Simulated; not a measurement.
# Si: one atom moved over a plane

The task, for Si: map the energy of atom 1 (Si) over a plane.

Computed with an electronic-structure code (DFT LDA, scalar-relativistic, plane waves, PAW, unless a step's input says otherwise).

## Step 1: The system as given

It takes space group I4_1/amd (No. 141, tetragonal). Conventional cell: a = 4.743 Å, b = 4.743 Å, c = 2.659 Å, α = 90.00°, β = 90.00°, γ = 90.00°. Around Si (site symmetry -4m2) lie 6 Si at 2.46 to 2.66 Å.

Structure file:

```
CELL_PARAMETERS angstrom
-2.37137 2.37137 1.32927
2.37137 -2.37137 1.32927
2.37137 2.37137 -1.32927
ATOMIC_POSITIONS crystal
Si 0.25000 0.75000 0.50000
Si 0.50000 0.50000 0.00000
```

It goes back to an entry of the Materials Project, which need not be the stable form.

The cell is taken as given, not relaxed at this level.

## Step 2: Zero of energy

Reference values: F = -1216.8819 eV; pressure -0.85 GPa; largest force 0.000 eV/Å; gap on the mesh none (metal). It was computed beforehand with the settings of the runs below.

## Step 3: Setting up one atom moved over a plane

Atom 1 (Si) is moved by p along (1.000, 0.000, 0.000) and q along (0.000, 1.000, 0.000) (Å), all else fixed; its images in the other cells move with it. Points alike by symmetry are run once.

## Step 4: p = -0.450, q = -0.450

The input, input.yaml:

```yaml
crystal:
  lattice:
    - [-2.3713723045, 2.3713723045, 1.3292653899]
    - [2.3713723045, -2.3713723045, 1.3292653899]
    - [2.3713723045, 2.3713723045, -1.3292653899]
  atoms:
    - { symbol: Si, position: [0.1551182307, 0.6551182307, 0.3102364613] }
    - { symbol: Si, position: [0.5, 0.5, 0.0] }
basis:
  ecutwfc: 420
kpoints:
  mp_grid: { grid: [20, 20, 20] }
hamiltonian:
  xc: lda
scf:
  occupations: { method: gaussian, width: 0.15 }
output:
  forces: true
  stress: true
  eigenvalues: true
  write_density: true
  write_potential: true
  elf: true
  volumetric_format: npy
```

Started as:

```console
$ dft run input.yaml --threads 1 --pin off --max-ram 2560MiB --backend cpu --events-out ev --progress --plain --runs-dir out
```

The log of the run:

```text
Warning: RAYON_NUM_THREADS=1 ignored (pool sized by the plan → 1); use --threads N
Engine: dft, x86_64-unknown-linux-gnu
Pseudopotentials: kind: paw
Pseudopotential: Si, paw, valence charge 4, recommended cutoff 420 eV (normal), Si.paw
Functional definition: SPW92
  exchange = slater_x
  correlation = pw_c
Crystal: 2 atoms, lattice volume = 29.900 Å³
Basis set: ecut = 420 eV, 581 PW (Γ)
Bands: 8, of which v1, the nominal top of the filled ones, is band 4 counted from 1 (3 counted from 0)
Symmetry: 4 space group operations
Space group: C2/c (ITA 15), of the structure as read, at distance tolerance 3.1e-5 Å
k-points: 2112 of 8000
Non-local potential: Si, projectors of the file, l = 0: 2, l = 1: 2, l = 2: 2
PAW form: soft (Blöchl's): semilocal exchange-correlation on the pseudo side does not see the compensation charge
PAW frozen core: Si, regenerated for the run's functional, and the local potential with it (the file was generated under x = pbe(κ = 0.804, μ = 0.2195149727645171), c = pbe(β = 0.06672455060314922))
PAW one-centre angular grid: Si, 110 points (default); XC on 64 Gauss nodes
Initial density: superposition of atomic densities (neutral atoms: chi_scale 0, normalization atom), corrected by the library's trained network
Initial wavefunctions: pseudopotential atomic-orbital guess
Functional: x = slater, c = lda
SCF iter   1: F=—  HF=-1215.484757 eV  |F-HF|=—  |Δ(HF+E_count)|=         —  Δρ=4.93e-3  dr2=5.66e-3  ethr=1.77e-3  ⟨swp⟩=5.1  Hψ=139719  notcnv=0
preconditioner: auto → none  [metal: Δε(μ)=0.004 eV  Ē_g=10.305 eV  σ=0.150 eV  W_gap=0.01  n_scr=4 (ndim 8)  ℏωp=19.2 eV  f_vac=0.000  D(μ)=0.87/eV (n_scr^D=4)  sad-step TF]
SCF iter   2: F=—  HF=-1215.483432 eV  |F-HF|=—  |Δ(HF+E_count)|=   1.32e-3  Δρ=2.84e-3  dr2=2.01e-3  ethr=7.07e-5  ⟨swp⟩=1.0  Hψ=33794  notcnv=0
SCF iter   3: F=—  HF=-1215.482670 eV  |F-HF|=—  |Δ(HF+E_count)|=   7.62e-4  Δρ=4.99e-4  dr2=1.25e-4  ethr=2.51e-5  ⟨swp⟩=2.4  Hψ=25389  notcnv=0
SCF iter   4: F=—  HF=-1215.482623 eV  |F-HF|=—  |Δ(HF+E_count)|=   4.65e-5  Δρ=1.39e-4  dr2=4.65e-6  ethr=1.57e-6  ⟨swp⟩=2.0  Hψ=23355  notcnv=0
SCF iter   5: F=—  HF=-1215.482622 eV  |F-HF|=—  |Δ(HF+E_count)|=   1.57e-6  Δρ=4.59e-5  dr2=7.74e-7  ethr=5.81e-8  ⟨swp⟩=2.3  Hψ=24841  notcnv=0
SCF iter   6: F=-1215.482621 eV  HF=-1215.482621 eV  |F-HF|=6.45e-8  |Δ(HF+E_count)|=   2.69e-7  Δρ=1.55e-5  dr2=9.19e-8  ethr=1.25e-9  ⟨swp⟩=6.9  Hψ=92696  notcnv=0
SCF 1 converged in 6 iterations: F = -1215.482621 eV  dr2 = 9.19e-8
SCF converged after 6 iterations
Free energy (F): -1215.482621 eV
Harris-Foulkes:  -1215.482621 eV  (|F-HF|=6.45e-8)
Internal energy: -1215.472795 eV  (E = F + TS)
E sigma→0 (E₀):  -1215.477708 eV
Entropy (-TS):   -0.009827 eV (-4.913 meV/atom)
Fermi energy:    9.737325 eV
--- Per-component energies (eV) ---
  E_band       = 31.089752
  E_kinetic    = 87.180339
  E_local      = -22.696671  (includes V_loc(G=0)·N_el)
  E_nonlocal   = 56.167706
  E_hartree    = 7.174976
  E_xc         = -112.827048
  E_vxc        = -98.241713  (∫ρ·V_xc dr)
  E_paw        = -972.270748  (= ΣΔE_a)
  E_vpaw       = -5.668876  (= ΣTr[D̂ρ^β])
  E_aug_tail   = 0.000012  (compensation charges beyond the density's cutoff)
  E_ewald      = -258.370021
  E_core_change = 0.168661  (= ΣΔE_core)
  E_smearing   = -0.009827  (= −TS)
  E_closure    = -0.000000  (closes the sum)
  Σ components = -1215.482621   (vs F -1215.482621, Δ=0.00e0)
--- Forces (eV/Å), atoms counted from 1 ---
  atom   1  Si     3.21863503     3.21863503     0.00000000
  atom   2  Si    -3.21863503    -3.21863503     0.00000000
  max |Σ_I F_I| component: 4.44e-16 eV/Å
--- Stress (GPa, compression-positive) ---
       28.901248     -12.088270     -10.712850
      -12.088270      28.901248      10.712850
      -10.712850      10.712850       8.539819
  P = ⅓ Tr σ = 22.1141 GPa (221.141 kbar)
--- Band table (eV; the first three rows and the last of 2112) ---
  k-point 0: bands = ["-4.6550", "6.1582", "7.8190", "8.3099", "9.9606", "17.4522", "17.5574", "18.6344"]
  k-point 1: bands = ["-4.6287", "6.1771", "7.0847", "8.8271", "10.2353", "17.1195", "17.6609", "18.5470"]
  k-point 2: bands = ["-4.5504", "6.1158", "6.2328", "9.1878", "11.0079", "16.5461", "17.6554", "18.2991"]
  k-point 2111: bands = ["-0.0131", "-0.0131", "4.1682", "4.1682", "14.5176", "14.5176", "22.3202", "22.3202"]
```

Run time: 94 s. Hardware: 1 thread of Intel Xeon at 2.50GHz (Skylake/Cascade Lake), shared host; peak memory 0.82 GiB.

The maps below are laid out on this run's own conventional cell (a, b, c = 2.659, 6.707, 3.607 Å).

Density in a lattice plane of the grid's cell (edges 6.71 and 3.61 Å, at 0.000 of the third edge), which holds Si.

Ten even steps from ' ' (0.05 e/Å³) to '@' (0.73 e/Å³):
```
----::....  ..::--++**==::--====::........::::--
::::........::--++%%@@@@##++==--::......::::----
::........::--++**%%@@%%**==::........::::----::
........::--==--::--****==::..    ..::::------::
........::====::    --==--::..    ..::--------::
........::--==--::--****==::..    ..::::------::
::........::--++**%%@@%%**==::........::::----::
::::........::--++%%@@@@##++==--::......::::----
----::....  ..::--++**==::--====::........::::--
----::..      ..--==--..  ..--==::........::::--
```
Columns run along the first of these edges and rows up along the second, over one cell in 24 and 10 even steps from the bottom left corner. Atoms in the plane (fractional): Si at (0.34, 0.50), Si at (0.50, 0.00).

ELF in the same plane.

Ten even steps from ' ' (0.11) to '@' (0.91):
```
++++==::..  ..--**##**==::--**%%##--..  ..::--==
====--::::--==**%%@@@@@@##**##**==::::::::::--==
::::::::==**##**##@@@@@@@@##++--::::----====----
..    ::**%%##--::--**##**==..    ::==++++++--::
      --**%%**--++::..--==::      ::==++**++==::
..    ::**%%##--::--**##**==..    ::==++++++--::
::::::::==**##**##@@@@@@@@##++--::::----====----
====--::::--==**%%@@@@@@##**##**==::::::::::--==
++++==::..  ..--**##**==::--**%%##--..  ..::--==
****++::      ..====....++==++%%##==..    ..--++
```
Columns run along the first of these edges and rows up along the second, over one cell in 24 and 10 even steps from the bottom left corner. Atoms in the plane (fractional): Si at (0.34, 0.50), Si at (0.50, 0.00).

Both are smooth fields of the valence electrons: close to the nuclei they are not physical.

Outside the cores ELF peaks at 0.93 on the Si–Si line, 1.0 Å from Si; 0.80 in the shell around Si, 0.9 Å from Si.

## Step 5: Point p = -0.450, q = 0.000

Edit input.yaml of step 4 so:

```diff
@@ -6,3 +6,3 @@
   atoms:
-    - { symbol: Si, position: [0.1551182307, 0.6551182307, 0.3102364613] }
+    - { symbol: Si, position: [0.25, 0.6551182307, 0.4051182307] }
     - { symbol: Si, position: [0.5, 0.5, 0.0] }
@@ -20,5 +20 @@
   eigenvalues: true
-  write_density: true
-  write_potential: true
-  elf: true
-  volumetric_format: npy
```

Started as:

```console
$ dft run input.yaml --threads 1 --pin off --max-ram 2560MiB --backend cpu --events-out ev --progress --plain --runs-dir out
```

The log of the run:

```text
Warning: RAYON_NUM_THREADS=1 ignored (pool sized by the plan → 1); use --threads N
[... 6 set-up lines as earlier in the session ...]
Crystal: 2 atoms, lattice volume = 29.900 Å³
Basis set: ecut = 420 eV, 581 PW (Γ)
Bands: 8, of which v1, the nominal top of the filled ones, is band 4 counted from 1 (3 counted from 0)
[... 1 set-up line as earlier in the session ...]
Space group: C2/m (ITA 12), of the structure as read, at distance tolerance 3.1e-5 Å
k-points: 2112 of 8000
[... 7 set-up lines as earlier in the session ...]
SCF iter   1: F=—  HF=-1216.011710 eV  |F-HF|=—  |Δ(HF+E_count)|=         —  Δρ=4.98e-3  dr2=6.24e-3  ethr=1.77e-3  ⟨swp⟩=5.1  Hψ=138292  notcnv=0
preconditioner: auto → none  [metal: Δε(μ)=0.001 eV  Ē_g=10.236 eV  σ=0.150 eV  W_gap=0.00  n_scr=4 (ndim 8)  ℏωp=19.2 eV  f_vac=0.000  D(μ)=0.72/eV (n_scr^D=4)  sad-step TF]
SCF iter   2: F=—  HF=-1216.010084 eV  |F-HF|=—  |Δ(HF+E_count)|=   1.63e-3  Δρ=2.91e-3  dr2=2.29e-3  ethr=7.79e-5  ⟨swp⟩=1.0  Hψ=33794  notcnv=0
SCF iter   3: F=—  HF=-1216.009159 eV  |F-HF|=—  |Δ(HF+E_count)|=   9.25e-4  Δρ=5.06e-4  dr2=1.34e-4  ethr=2.86e-5  ⟨swp⟩=2.3  Hψ=25319  notcnv=0
SCF iter   4: F=—  HF=-1216.009109 eV  |F-HF|=—  |Δ(HF+E_count)|=   5.01e-5  Δρ=1.36e-4  dr2=4.31e-6  ethr=1.67e-6  ⟨swp⟩=2.1  Hψ=23136  notcnv=0
SCF iter   5: F=—  HF=-1216.009107 eV  |F-HF|=—  |Δ(HF+E_count)|=   1.99e-6  Δρ=4.81e-5  dr2=8.90e-7  ethr=5.39e-8  ⟨swp⟩=2.2  Hψ=24839  notcnv=0
SCF iter   6: F=—  HF=-1216.009107 eV  |F-HF|=—  |Δ(HF+E_count)|=   3.14e-7  Δρ=1.66e-5  dr2=1.15e-7  ethr=1.11e-8  ⟨swp⟩=1.4  Hψ=18946  notcnv=0
SCF iter   7: F=-1216.009106 eV  HF=-1216.009106 eV  |F-HF|=4.56e-10  |Δ(HF+E_count)|=   4.35e-8  Δρ=1.18e-6  dr2=6.07e-10  ethr=1.25e-9  ⟨swp⟩=4.4  Hψ=54860  notcnv=0
SCF 1 converged in 7 iterations: F = -1216.009106 eV  dr2 = 6.07e-10
SCF converged after 7 iterations
Free energy (F): -1216.009106 eV
Harris-Foulkes:  -1216.009106 eV  (|F-HF|=4.56e-10)
Internal energy: -1216.000997 eV  (E = F + TS)
E sigma→0 (E₀):  -1216.005052 eV
Entropy (-TS):   -0.008109 eV (-4.055 meV/atom)
Fermi energy:    9.723683 eV
--- Per-component energies (eV) ---
  E_band       = 32.426465
  E_kinetic    = 85.511219
  E_local      = -15.574767  (includes V_loc(G=0)·N_el)
  E_nonlocal   = 55.141486
  E_hartree    = 5.187943
  E_xc         = -112.260026
  E_vxc        = -97.564750  (∫ρ·V_xc dr)
  E_paw        = -972.014060  (= ΣΔE_a)
  E_vpaw       = -5.462559  (= ΣTr[D̂ρ^β])
  E_aug_tail   = 0.000012  (compensation charges beyond the density's cutoff)
  E_ewald      = -262.161466
  E_core_change = 0.168661  (= ΣΔE_core)
  E_smearing   = -0.008109  (= −TS)
  E_closure    = -0.000000  (closes the sum)
  Σ components = -1216.009106   (vs F -1216.009106, Δ=0.00e0)
--- Forces (eV/Å), atoms counted from 1 ---
  atom   1  Si     5.10678867     0.00000000    -1.76842030
  atom   2  Si    -5.10678867     0.00000000     1.76842030
  max |Σ_I F_I| component: 0.00e0 eV/Å
--- Stress (GPa, compression-positive) ---
       43.664119       0.000000     -13.403078
        0.000000      -7.405050       0.000000
      -13.403078       0.000000       3.889085
  P = ⅓ Tr σ = 13.3827 GPa (133.827 kbar)
--- Band table (eV; the first three rows and the last of 2112) ---
  k-point 0: bands = ["-4.4251", "6.9694", "7.5789", "7.8810", "10.4186", "17.2664", "18.0491", "19.1801"]
  k-point 1: bands = ["-4.3950", "6.5304", "7.3476", "8.3980", "10.6631", "17.0728", "17.9773", "18.7404"]
  k-point 2: bands = ["-4.3051", "5.6311", "7.3749", "8.8488", "11.3518", "16.5587", "17.7434", "18.3379"]
  k-point 2111: bands = ["-0.1540", "1.6088", "2.8495", "4.2518", "14.8024", "14.8284", "22.8732", "23.0619"]
```

Run time: 70 s. Hardware: 1 thread of Intel Xeon at 2.50GHz (Skylake/Cascade Lake), shared host; peak memory 0.84 GiB.

[end of part 1 of 2]
